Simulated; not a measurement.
# ZnIn2SnAs4: energy landscapes, part 2 of 4

This session takes ZnIn2SnAs4 and sets out to relax the cell, break the symmetry and see whether a relaxation comes back and disturb the structure and relax it again.

DFT PBEsol, scalar-relativistic, plane waves, PAW.

### 3 The relaxation

File input.yaml:

```yaml
crystal:
  lattice:
    - [-3.041577, 3.041577, 6.048456]
    - [3.041577, -3.041577, 6.048456]
    - [3.041577, 3.041577, -6.048456]
  atoms:
    - { symbol: Zn, position: [0.0, 0.0, 0.0] }
    - { symbol: In, position: [0.75, 0.25, 0.5] }
    - { symbol: In, position: [0.25, 0.75, 0.5] }
    - { symbol: Sn, position: [0.5, 0.5, 0.0] }
    - { symbol: As, position: [0.120103, 0.120103, 0.478284] }
    - { symbol: As, position: [0.879897, 0.358181, 0.0] }
    - { symbol: As, position: [0.641819, 0.641819, 0.521716] }
    - { symbol: As, position: [0.358181, 0.879897, 0.0] }
basis:
  ecutwfc: 420
kpoints:
  mp_grid: { grid: [8, 8, 8] }
hamiltonian:
  xc: pbesol
scf:
  occupations: { method: gaussian, width: 0.1 }
output:
  forces: true
  stress: true
  eigenvalues: true
  write_density: true
  write_potential: true
  elf: true
  volumetric_format: npy
relax:
  adjacent_minimum: "off"
  f_tol: 0.005
  max_steps: 80
  cell: { stress_tol: 0.05 }
```

Command:

```bash
> dft run input.yaml --threads 2 --pin off --max-ram 5120MiB --backend cpu --events-out ev --progress --plain --runs-dir out
```

The log of the run:

```text
Warning: RAYON_NUM_THREADS=2 ignored (pool sized by the plan → 2); use --threads N
Engine: dft, x86_64-unknown-linux-gnu
Pseudopotentials: kind: paw
Pseudopotential: Zn, paw, valence charge 12, recommended cutoff 420 eV (normal), Zn.paw
Pseudopotential: In, paw, valence charge 13, recommended cutoff 420 eV (normal), In.paw
Pseudopotential: Sn, paw, valence charge 14, recommended cutoff 420 eV (normal), Sn.paw
Pseudopotential: As, paw, valence charge 15, recommended cutoff 420 eV (normal), As.paw
Functional definition: PBEsol
  exchange = pbesol_x
  correlation = pbesol_c
Crystal: 8 atoms, lattice volume = 223.822 Å³
Basis set: ecut = 420 eV, 4373 PW (Γ), exchange–correlation on 100×100×100 points (8 copies of the dense FFT grid, shifted against one another)
Bands: 68, of which v1, the nominal top of the filled ones, is band 56 counted from 1 (55 counted from 0)
Symmetry: 8 space group operations
Space group: I-42m (ITA 121), of the structure as read, at distance tolerance 6.1e-5 Å
k-points: 59 of 512 (time reversal used)
Non-local potential: Zn, projectors of the file, l = 0: 2, l = 1: 2, l = 2: 3, l = 3: 1
Non-local potential: In, projectors of the file, l = 0: 2, l = 1: 2, l = 2: 2, l = 3: 2
Non-local potential: Sn, projectors of the file, l = 0: 2, l = 1: 2, l = 2: 2, l = 3: 2
Non-local potential: As, projectors of the file, l = 0: 2, l = 1: 2, l = 2: 3, l = 3: 1
PAW form: soft (Blöchl's): semilocal exchange-correlation on the pseudo side does not see the compensation charge
PAW frozen core: Zn, regenerated for the run's functional, and the local potential with it (the file was generated under x = pbe(κ = 0.804, μ = 0.2195149727645171), c = pbe(β = 0.06672455060314922))
PAW frozen core: In, regenerated for the run's functional, and the local potential with it (the file was generated under x = pbe(κ = 0.804, μ = 0.2195149727645171), c = pbe(β = 0.06672455060314922))
PAW frozen core: Sn, regenerated for the run's functional, and the local potential with it (the file was generated under x = pbe(κ = 0.804, μ = 0.2195149727645171), c = pbe(β = 0.06672455060314922))
PAW frozen core: As, regenerated for the run's functional, and the local potential with it (the file was generated under x = pbe(κ = 0.804, μ = 0.2195149727645171), c = pbe(β = 0.06672455060314922))
PAW one-centre angular grid: Zn, 590 points (default); XC on 64 Gauss nodes
PAW one-centre angular grid: In, 590 points (default); XC on 64 Gauss nodes
PAW one-centre angular grid: Sn, 590 points (default); XC on 64 Gauss nodes
PAW one-centre angular grid: As, 590 points (default); XC on 64 Gauss nodes
Initial density: superposition of atomic densities (neutral atoms: chi_scale 0, normalization atom), corrected by the library's trained network
Initial wavefunctions: pseudopotential atomic-orbital guess
Functional: x = pbesol(κ = 0.804, μ = 0.12345679012345678), c = pbesol(β = 0.046)
SCF iter   1: F=—  HF=-39534.842687 eV  |F-HF|=—  |Δ(HF+E_count)|=         —  Δρ=3.57e-3  dr2=4.57e-2  ethr=1.77e-3  ⟨swp⟩=6.7  Hψ=15704  notcnv=0  defer=6
preconditioner: auto → Resta (q_TF=auto, 2.431 Å⁻¹)  ε∞=3.4  [insulator: Δε(μ)=0.378 eV  Ē_g=13.626 eV  σ=0.100 eV  W_gap=0.80  n_scr=60 (ndim 8)  ℏωp=21.1 eV  f_vac=0.109  D(μ)=0.10/eV (n_scr^D=0)  ε∞_Penn≈3.4]
SCF iter   2: F=—  HF=-39534.826262 eV  |F-HF|=—  |Δ(HF+E_count)|=   1.64e-2  Δρ=1.64e-3  dr2=8.58e-3  ethr=4.08e-5  ⟨swp⟩=2.0  Hψ=5680  notcnv=0  defer=10
SCF iter   3: F=—  HF=-39534.824877 eV  |F-HF|=—  |Δ(HF+E_count)|=   1.39e-3  Δρ=9.40e-4  dr2=1.99e-3  ethr=7.66e-6  ⟨swp⟩=2.0  Hψ=5770  notcnv=0  defer=10
SCF iter   4: F=—  HF=-39534.824483 eV  |F-HF|=—  |Δ(HF+E_count)|=   3.93e-4  Δρ=3.66e-4  dr2=3.44e-4  ethr=1.78e-6  ⟨swp⟩=2.0  Hψ=4649  notcnv=0  defer=10
SCF iter   5: F=—  HF=-39534.824569 eV  |F-HF|=—  |Δ(HF+E_count)|=   8.57e-5  Δρ=1.45e-4  dr2=8.08e-5  ethr=3.07e-7  ⟨swp⟩=2.0  Hψ=4653  notcnv=0  defer=10
SCF iter   6: F=—  HF=-39534.824610 eV  |F-HF|=—  |Δ(HF+E_count)|=   4.15e-5  Δρ=4.24e-5  dr2=5.08e-6  ethr=7.21e-8  ⟨swp⟩=2.0  Hψ=4885  notcnv=0  defer=10
SCF iter   7: F=—  HF=-39534.824618 eV  |F-HF|=—  |Δ(HF+E_count)|=   7.46e-6  Δρ=9.01e-6  dr2=1.37e-7  ethr=4.53e-9  ⟨swp⟩=2.0  Hψ=4885  notcnv=0  defer=10
SCF iter   8: F=-39534.824618 eV  HF=-39534.824618 eV  |F-HF|=1.82e-8  |Δ(HF+E_count)|=   3.90e-7  Δρ=2.45e-6  dr2=1.15e-8  ethr=8.93e-11  ⟨swp⟩=14.0  Hψ=31526  notcnv=0
SCF 1 converged in 8 iterations: F = -39534.824618 eV  dr2 = 1.15e-8
relax step   1: F+E_penalty+E_count = -39534.82461811 eV  Δ(F+E_penalty+E_count) = +0.000e0 eV  max|allowed force component| = 5.071e-2 eV/Å  Δτ_max = 0.0000 Å  P = -2.638 GPa  Ω = 223.822 Å³  (8 SCF iters, dr2 threshold 1.00e-7 eV, accepted)
Crystal: 8 atoms, lattice volume = 207.537 Å³
Basis set: ecut = 420 eV, 4051 PW (Γ), exchange–correlation on 100×100×100 points (8 copies of the dense FFT grid, shifted against one another)
Initial density: handed on by an earlier stage of this run
Initial wavefunctions: those handed on with the density
iter 1 solved again at ethr=2.01e-5 eV; its pass at ethr=3.10e-3 eV (dr2=2.25e-2 eV) is discarded
SCF iter   1: F=—  HF=-39534.883786 eV  |F-HF|=—  |Δ(HF+E_count)|=         —  Δρ=2.85e-3  dr2=2.23e-2  ethr=2.01e-5  ⟨swp⟩=2.1  Hψ=18788  notcnv=0
preconditioner: auto → Resta (q_TF=auto, 2.462 Å⁻¹)  ε∞=3.5  [insulator: Δε(μ)=0.572 eV  Ē_g=13.965 eV  σ=0.100 eV  W_gap=0.76  n_scr=60 (ndim 8)  ℏωp=21.9 eV  f_vac=0.060  D(μ)=0.09/eV (n_scr^D=0)  ε∞_Penn≈3.5]
SCF iter   2: F=—  HF=-39534.880342 eV  |F-HF|=—  |Δ(HF+E_count)|=   3.44e-3  Δρ=1.58e-3  dr2=6.44e-3  ethr=1.99e-5  ⟨swp⟩=1.2  Hψ=4025  notcnv=0
SCF iter   3: F=—  HF=-39534.880220 eV  |F-HF|=—  |Δ(HF+E_count)|=   1.23e-4  Δρ=6.82e-4  dr2=8.11e-4  ethr=5.75e-6  ⟨swp⟩=3.0  Hψ=7333  notcnv=0
SCF iter   4: F=—  HF=-39534.879984 eV  |F-HF|=—  |Δ(HF+E_count)|=   2.35e-4  Δρ=3.18e-4  dr2=1.99e-4  ethr=7.25e-7  ⟨swp⟩=2.0  Hψ=7317  notcnv=0
SCF iter   5: F=—  HF=-39534.879986 eV  |F-HF|=—  |Δ(HF+E_count)|=   1.34e-6  Δρ=1.06e-4  dr2=2.82e-5  ethr=1.77e-7  ⟨swp⟩=2.0  Hψ=5012  notcnv=0
SCF iter   6: F=—  HF=-39534.880005 eV  |F-HF|=—  |Δ(HF+E_count)|=   1.91e-5  Δρ=3.87e-5  dr2=3.46e-6  ethr=2.51e-8  ⟨swp⟩=2.0  Hψ=7315  notcnv=0
SCF iter   7: F=-39534.880010 eV  HF=-39534.880010 eV  |F-HF|=2.68e-7  |Δ(HF+E_count)|=   4.98e-6  Δρ=1.04e-5  dr2=1.75e-7  ethr=7.14e-10  ⟨swp⟩=11.6  Hψ=34679  notcnv=0
SCF 2 converged in 7 iterations: F = -39534.880010 eV  dr2 = 1.75e-7
relax step   2: F+E_penalty+E_count = -39534.88001012 eV  Δ(F+E_penalty+E_count) = -5.539e-2 eV  max|allowed force component| = 2.361e-1 eV/Å  Δτ_max = 0.0275 Å  P = +1.678 GPa  Ω = 207.537 Å³  energy of the carried Pulay correction = +3.417e-3 eV  (7 SCF iters, dr2 threshold 8.00e-7 eV, accepted)
Crystal: 8 atoms, lattice volume = 213.041 Å³
Basis set: ecut = 420 eV, 4167 PW (Γ), exchange–correlation on 100×100×100 points (8 copies of the dense FFT grid, shifted against one another)
iter 1 solved again at ethr=5.66e-6 eV; its pass at ethr=3.10e-3 eV (dr2=6.34e-3 eV) is discarded
SCF iter   1: F=—  HF=-39534.926170 eV  |F-HF|=—  |Δ(HF+E_count)|=         —  Δρ=1.89e-3  dr2=6.33e-3  ethr=5.66e-6  ⟨swp⟩=1.6  Hψ=20125  notcnv=0
preconditioner: auto → Resta (q_TF=auto, 2.451 Å⁻¹)  ε∞=3.4  [insulator: Δε(μ)=0.442 eV  Ē_g=13.850 eV  σ=0.100 eV  W_gap=0.75  n_scr=60 (ndim 8)  ℏωp=21.6 eV  f_vac=0.088  D(μ)=0.09/eV (n_scr^D=0)  ε∞_Penn≈3.4]
SCF iter   2: F=—  HF=-39534.925055 eV  |F-HF|=—  |Δ(HF+E_count)|=   1.12e-3  Δρ=9.90e-4  dr2=1.74e-3  ethr=5.65e-6  ⟨swp⟩=2.1  Hψ=5150  notcnv=0
SCF iter   3: F=—  HF=-39534.924978 eV  |F-HF|=—  |Δ(HF+E_count)|=   7.71e-5  Δρ=4.04e-4  dr2=2.67e-4  ethr=1.55e-6  ⟨swp⟩=2.0  Hψ=6843  notcnv=0
SCF iter   4: F=—  HF=-39534.924866 eV  |F-HF|=—  |Δ(HF+E_count)|=   1.12e-4  Δρ=1.60e-4  dr2=4.21e-5  ethr=2.38e-7  ⟨swp⟩=2.0  Hψ=7317  notcnv=0
SCF iter   5: F=—  HF=-39534.924869 eV  |F-HF|=—  |Δ(HF+E_count)|=   3.23e-6  Δρ=4.84e-5  dr2=6.95e-6  ethr=3.76e-8  ⟨swp⟩=2.0  Hψ=5016  notcnv=0
SCF iter   6: F=—  HF=-39534.924872 eV  |F-HF|=—  |Δ(HF+E_count)|=   3.49e-6  Δρ=1.78e-5  dr2=9.85e-7  ethr=6.21e-9  ⟨swp⟩=2.0  Hψ=7317  notcnv=0
SCF iter   7: F=-39534.924874 eV  HF=-39534.924874 eV  |F-HF|=5.47e-8  |Δ(HF+E_count)|=   1.22e-6  Δρ=4.82e-6  dr2=4.62e-8  ethr=7.14e-10  ⟨swp⟩=10.4  Hψ=28094  notcnv=0
SCF 3 converged in 7 iterations: F = -39534.924874 eV  dr2 = 4.62e-8
relax step   3: F+E_penalty+E_count = -39534.92487359 eV  Δ(F+E_penalty+E_count) = -4.486e-2 eV  max|allowed force component| = 3.955e-2 eV/Å  Δτ_max = 0.0346 Å  P = -0.114 GPa  Ω = 213.041 Å³  energy of the carried Pulay correction = +2.233e-3 eV  (7 SCF iters, dr2 threshold 8.00e-7 eV, accepted)
[... 10 lines left out ...]
relax step   4: F+E_penalty+E_count = -39534.92545577 eV  Δ(F+E_penalty+E_count) = -5.822e-4 eV  max|allowed force component| = 2.641e-3 eV/Å  Δτ_max = 0.0041 Å  P = -0.017 GPa  Ω = 212.721 Å³  energy of the carried Pulay correction = +2.301e-3 eV  (5 SCF iters, dr2 threshold 9.78e-8 eV, accepted)
Initial wavefunctions: pseudopotential atomic-orbital guess (no wavefunctions were taken with the density)
iter 1 solved again at ethr=3.46e-7 eV; its pass at ethr=3.10e-3 eV (dr2=3.87e-4 eV) is discarded
SCF iter   1: F=—  HF=-39534.923198 eV  |F-HF|=—  |Δ(HF+E_count)|=         —  Δρ=5.92e-5  dr2=1.59e-6  ethr=3.46e-7  ⟨swp⟩=3.0  Hψ=24792  notcnv=0
SCF iter   2: F=—  HF=-39534.923220 eV  |F-HF|=—  |Δ(HF+E_count)|=   2.18e-5  Δρ=4.93e-5  dr2=2.16e-6  ethr=1.42e-9  ⟨swp⟩=2.0  Hψ=7317  notcnv=0
SCF iter   3: F=—  HF=-39534.923220 eV  |F-HF|=—  |Δ(HF+E_count)|=   1.24e-7  Δρ=1.30e-5  dr2=1.16e-7  ethr=1.42e-9  ⟨swp⟩=2.0  Hψ=5007  notcnv=0
SCF iter   4: F=—  HF=-39534.923220 eV  |F-HF|=—  |Δ(HF+E_count)|=   1.19e-7  Δρ=4.44e-6  dr2=2.27e-8  ethr=1.04e-10  ⟨swp⟩=2.0  Hψ=5252  notcnv=0
SCF iter   5: F=—  HF=-39534.923220 eV  |F-HF|=—  |Δ(HF+E_count)|=   7.21e-9  Δρ=1.21e-6  dr2=1.46e-9  ethr=2.03e-11  ⟨swp⟩=2.0  Hψ=7310  notcnv=0
SCF iter   6: F=—  HF=-39534.923220 eV  |F-HF|=—  |Δ(HF+E_count)|=   1.74e-9  Δρ=5.53e-7  dr2=4.00e-10  ethr=1.30e-12  ⟨swp⟩=2.0  Hψ=7311  notcnv=0
SCF iter   7: F=-39534.923220 eV  HF=-39534.923220 eV  |F-HF|=1.46e-11  |Δ(HF+E_count)|=  1.89e-10  Δρ=8.98e-8  dr2=1.42e-11  ethr=1.00e-12  ⟨swp⟩=5.2  Hψ=19985  notcnv=0
SCF 5 converged in 7 iterations: F = -39534.923220 eV  dr2 = 1.42e-11
relax step   5: F+E_penalty+E_count = -39534.92322012 eV  Δ(F+E_penalty+E_count) = +2.236e-3 eV  max|allowed force component| = 2.511e-3 eV/Å  Δτ_max = 0.0000 Å  P = -0.020 GPa  Ω = 212.721 Å³  stress off target by 2.26e-2 GPa  SCF on the basis re-selected at this cell (its energy is not comparable with the rows above)  (7 SCF iters)
basis re-selected at this cell: Δ(F+E_penalty+E_count) = +2.236e-3 eV, ΔP = -0.002 GPa vs the last step (what re-selecting the basis moved, of the pressure what is left beyond the Pulay correction that the steps carried, after the strain that the cell walked since its last selection, with what the two solves' SCF thresholds leave and, on support functions, any second-order correction that the steps lacked; it is no measure of the basis error at this ecutwfc). This SCF's stress stands 2.26e-2 GPa from its target on what of the cell is left free (relax.cell.stress_tol is 5.00e-2 GPa) and its largest allowed force component is 2.51e-3 eV/Å (relax.f_tol is 5.00e-3 eV/Å): within both
SCF converged after 7 iterations
Free energy (F): -39534.923220 eV
Harris-Foulkes:  -39534.923220 eV  (|F-HF|=1.46e-11)
Internal energy: -39534.922769 eV  (E = F + TS)
E sigma→0 (E₀):  -39534.922994 eV
Entropy (-TS):   -0.000451 eV (-0.056 meV/atom)
Fermi energy:    7.810201 eV
--- Per-component energies (eV) ---
  E_band       = -1267.830062
  E_kinetic    = 1218.715881
  E_local      = -13420.200883  (includes V_loc(G=0)·N_el)
  E_nonlocal   = -1352.559176
  E_hartree    = 6693.116456
  E_xc         = -1255.351110
  E_vxc        = -664.807121  (∫ρ·V_xc dr)
  E_paw        = -21198.076780  (= ΣΔE_a)
  E_vpaw       = -435.211307  (= ΣTr[D̂ρ^β])
  E_aug_tail   = -0.000286  (compensation charges beyond the density's cutoff)
  E_ewald      = -10225.986586
  E_core_change = 5.419714  (= ΣΔE_core)
  E_smearing   = -0.000451  (= −TS)
  E_closure    = -0.000000  (closes the sum)
  Σ components = -39534.923220   (vs F -39534.923220, Δ=0.00e0)
--- Forces (eV/Å), atoms counted from 1 ---
  atom   1  Zn    -0.00000000     0.00000000     0.00000000
  atom   2  In    -0.00000000     0.00000000     0.00000000
  atom   3  In    -0.00000000    -0.00000000     0.00000000
  atom   4  Sn     0.00000000     0.00000000     0.00000000
  atom   5  As    -0.00024042    -0.00024042     0.00251114
  atom   6  As    -0.00024042     0.00024042    -0.00251114
  atom   7  As     0.00024042     0.00024042     0.00251114
  atom   8  As     0.00024042    -0.00024042    -0.00251114
  max |Σ_I F_I| component: 2.55e-17 eV/Å
--- Stress (GPa, compression-positive) ---
       -0.022561      -0.000000       0.000000
        0.000000      -0.022561      -0.000000
        0.000000      -0.000000      -0.014060
  P = ⅓ Tr σ = -0.0197 GPa (-0.197 kbar)
--- Band table (eV; the first three rows and the last of 59) ---
  k-point 0: bands = ["-27.4277", "-27.4274", "-27.4270", "-27.4270", "-27.4143", "-27.4141", "-27.4141", "-27.4139", "-27.3946", "-27.3946", "-27.3939", "-27.3939", "-27.3569", "-27.3568", "-27.3568", "-27.3564", "-27.3563", "-27.3559", "-27.3555", "-27.3555", "-13.8252", "-13.8220", "-13.8220", "-13.7822", "-13.7771", "-6.6998", "-6.6693", "-6.6693", "-6.5596", "-6.5596", "-6.5159", "-6.5079", "-6.4938", "-6.4684", "-6.4641", "-4.4054", "-2.4500", "-2.3993", "-2.3993", "0.4195", "0.9602", "0.9631", "0.9710", "0.9710", "1.0646", "2.0985", "2.3318", "4.5484", "4.5718", "4.5718", "4.6426", "5.3761", "5.3761", "7.4804", "7.7183", "7.7641", "7.7641", "9.0645", "9.4311", "11.1756", "11.1756", "11.3431", "11.8782", "12.0538", "12.0538", "12.2506", "12.7657", "12.7657"]
  k-point 1: bands = ["-27.4277", "-27.4274", "-27.4271", "-27.4270", "-27.4143", "-27.4141", "-27.4141", "-27.4139", "-27.3946", "-27.3945", "-27.3940", "-27.3939", "-27.3569", "-27.3568", "-27.3568", "-27.3564", "-27.3563", "-27.3558", "-27.3555", "-27.3555", "-13.8253", "-13.8220", "-13.8220", "-13.7822", "-13.7770", "-6.6940", "-6.6716", "-6.6602", "-6.5717", "-6.5592", "-6.5239", "-6.5047", "-6.4914", "-6.4711", "-6.4656", "-4.3035", "-2.5037", "-2.5007", "-2.4389", "0.4690", "0.9362", "0.9519", "0.9692", "0.9729", "1.1090", "2.1188", "2.3895", "4.2687", "4.4315", "4.7720", "5.1127", "5.3425", "5.5607", "6.2275", "7.4086", "7.7088", "8.6787", "9.3275", "10.0535", "11.0128", "11.0801", "11.5107", "11.6729", "11.7265", "11.8386", "12.2691", "13.1134", "13.1451"]
  k-point 2: bands = ["-27.4275", "-27.4273", "-27.4272", "-27.4271", "-27.4143", "-27.4141", "-27.4141", "-27.4139", "-27.3946", "-27.3944", "-27.3941", "-27.3939", "-27.3570", "-27.3568", "-27.3568", "-27.3564", "-27.3561", "-27.3558", "-27.3557", "-27.3555", "-13.8254", "-13.8221", "-13.8220", "-13.7822", "-13.7769", "-6.6823", "-6.6771", "-6.6394", "-6.5978", "-6.5580", "-6.5425", "-6.4970", "-6.4850", "-6.4775", "-6.4685", "-4.0152", "-2.7210", "-2.7195", "-2.4635", "0.5718", "0.9201", "0.9412", "0.9708", "0.9759", "1.1174", "2.0355", "2.4280", "4.1705", "4.6614", "4.9116", "4.9514", "5.5459", "5.9589", "6.0964", "6.6190", "7.5253", "9.1108", "9.7940", "10.3793", "10.5144", "11.1477", "11.6102", "11.8609", "11.8878", "11.9178", "12.6467", "13.6063", "13.7449"]
  k-point 58: bands = ["-27.4278", "-27.4273", "-27.4270", "-27.4270", "-27.4144", "-27.4141", "-27.4141", "-27.4138", "-27.3947", "-27.3945", "-27.3939", "-27.3939", "-27.3571", "-27.3568", "-27.3568", "-27.3563", "-27.3563", "-27.3558", "-27.3555", "-27.3555", "-13.8252", "-13.8220", "-13.8220", "-13.7822", "-13.7771", "-6.7096", "-6.6654", "-6.6654", "-6.5604", "-6.5604", "-6.5158", "-6.5088", "-6.4912", "-6.4684", "-6.4656", "-3.7194", "-3.5496", "-2.4339", "-2.4339", "0.7267", "0.8184", "0.9100", "0.9440", "0.9440", "1.1096", "1.9846", "3.9502", "4.2024", "5.1190", "5.1190", "5.1513", "5.3965", "6.1663", "6.1663", "6.4354", "6.4354", "8.9958", "9.0616", "9.0616", "9.4719", "9.5634", "10.1187", "10.6870", "10.7796", "13.7497", "13.7497", "13.9988", "13.9988"]
--- Relaxed structure (4 steps of the walk, 4 accepted, 1 SCFs on fresh bases) ---
  F+E_penalty+E_count = -39534.92322012 eV   max|allowed force component| = 2.511e-3 eV/Å   (the final SCF, on the basis selected at the relaxed cell)
  cell:  # Å, volume = 212.7211 Å³
    - [-2.9807561698400438, 2.9807561698400438, 5.985460875320954]
    - [2.9807561698400438, -2.9807561698400438, 5.985460875320954]
    - [2.9807561698400438, 2.9807561698400438, -5.985460875320954]
  atoms:
    - { symbol: Zn, position: [-1.7720782043431326e-20, -1.7720782043433872e-20, -7.129210751432847e-20] }
    - { symbol: In, position: [0.75, 0.25, 0.5] }
    - { symbol: In, position: [0.25, 0.75, 0.5] }
    - { symbol: Sn, position: [0.5, 0.5, -7.129210751432546e-20] }
    - { symbol: As, position: [0.11863642631792076, 0.11863642631792076, 0.4759260151216287] }
    - { symbol: As, position: [0.8813635736820793, 0.35728958880370815, 0.0] }
    - { symbol: As, position: [0.642710411196292, 0.642710411196292, 0.5240739848783712] }
    - { symbol: As, position: [0.35728958880370815, 0.8813635736820793, 0.0] }
```

Run time: 7.9 min. Hardware: 2 threads of Intel Xeon at 2.50GHz (Skylake/Cascade Lake), shared host; peak memory 1 GiB.

Relaxation path:

```
step  energy from step 1 (eV/cell)  largest force component (eV/Å)  pressure (GPa)  volume (Å³)
   1                        0.0000                          0.0507           -2.64       223.82
   2                       -0.0554                          0.2361            1.68       207.54
   3                       -0.1003                          0.0396           -0.11       213.04
   4                       -0.1008                          0.0026           -0.02       212.72
   5                       -0.0986                          0.0025           -0.02       212.72
```

Step 1 is the start. Step 5 repeats the geometry before it on a plane-wave basis chosen anew for that cell, so its energy need not be comparable with the rows above.

Lengths and angles in the start's conventional setting:

|  | before | after | change |
| --- | --- | --- | --- |
| a (Å) | 6.083 | 5.962 | -2.0 % |
| b (Å) | 6.083 | 5.962 | -2.0 % |
| c (Å) | 12.097 | 11.971 | -1.0 % |
| volume (Å³/atom) | 27.98 | 26.59 | -5.0 % |
| shortest distance (Å) | 2.511 | 2.463 | -1.9 % |
| space group (0.01 Å) | I-42m | I-42m | same |

The run keeps the 8 symmetry operations of the start, so it could not have lowered the symmetry.

Axes a, b and c in the maps are those of this run's conventional cell (a, b, c = 5.962, 5.962, 11.971 Å).

Density in a lattice plane of the grid's cell (edges 5.96 and 11.97 Å, at 0.000 of the third edge), which holds Zn and In and Sn.

Values in e/Å³, 12 rows by 6 columns:
```
 0.31  0.18  0.09  0.04  0.09  0.18
 0.04  0.08  0.20  0.48  0.20  0.09
 0.01  0.04  0.49 12.99  0.49  0.04
 0.04  0.07  0.18  0.48  0.18  0.07
 0.49  0.19  0.08  0.04  0.08  0.19
16.60  0.50  0.04  0.01  0.04  0.50
 0.49  0.19  0.08  0.04  0.08  0.19
 0.04  0.07  0.18  0.48  0.18  0.07
 0.01  0.04  0.49 12.99  0.49  0.04
 0.04  0.09  0.20  0.48  0.20  0.08
 0.31  0.18  0.09  0.04  0.09  0.18
45.75  0.32  0.04  0.01  0.04  0.32
```
Columns run along the first of these edges and rows up along the second, over one cell in 6 and 12 even steps from the bottom left corner. Atoms in the plane (fractional): Zn at (0.00, 0.00), In at (0.50, 0.75), In at (0.50, 0.25), Sn at (0.00, 0.50).

ELF in the same plane.

Values, 12 rows by 6 columns:
```
0.19 0.42 0.35 0.08 0.35 0.42
0.06 0.31 0.36 0.24 0.36 0.31
0.01 0.08 0.25 0.00 0.25 0.08
0.08 0.23 0.34 0.24 0.34 0.23
0.30 0.43 0.26 0.08 0.26 0.43
0.00 0.30 0.08 0.01 0.08 0.30
0.30 0.43 0.26 0.08 0.26 0.43
0.08 0.23 0.34 0.24 0.34 0.23
0.01 0.08 0.25 0.00 0.25 0.08
0.06 0.31 0.36 0.24 0.36 0.31
0.19 0.42 0.35 0.08 0.35 0.42
0.00 0.19 0.07 0.01 0.07 0.19
```
Columns run along the first of these edges and rows up along the second, over one cell in 6 and 12 even steps from the bottom left corner. Atoms in the plane (fractional): Zn at (0.00, 0.00), In at (0.50, 0.75), In at (0.50, 0.25), Sn at (0.00, 0.50).

Both are smooth fields of the valence electrons: close to the nuclei they are not physical.

The highest ELF values outside the cores: 0.76 on the As–Zn line, 1.0 Å from As; 0.75 on the As–In line, 1.0 Å from As; 0.73 on the As–Sn line, 1.1 Å from As.

(Continued in part 3 of 4.)
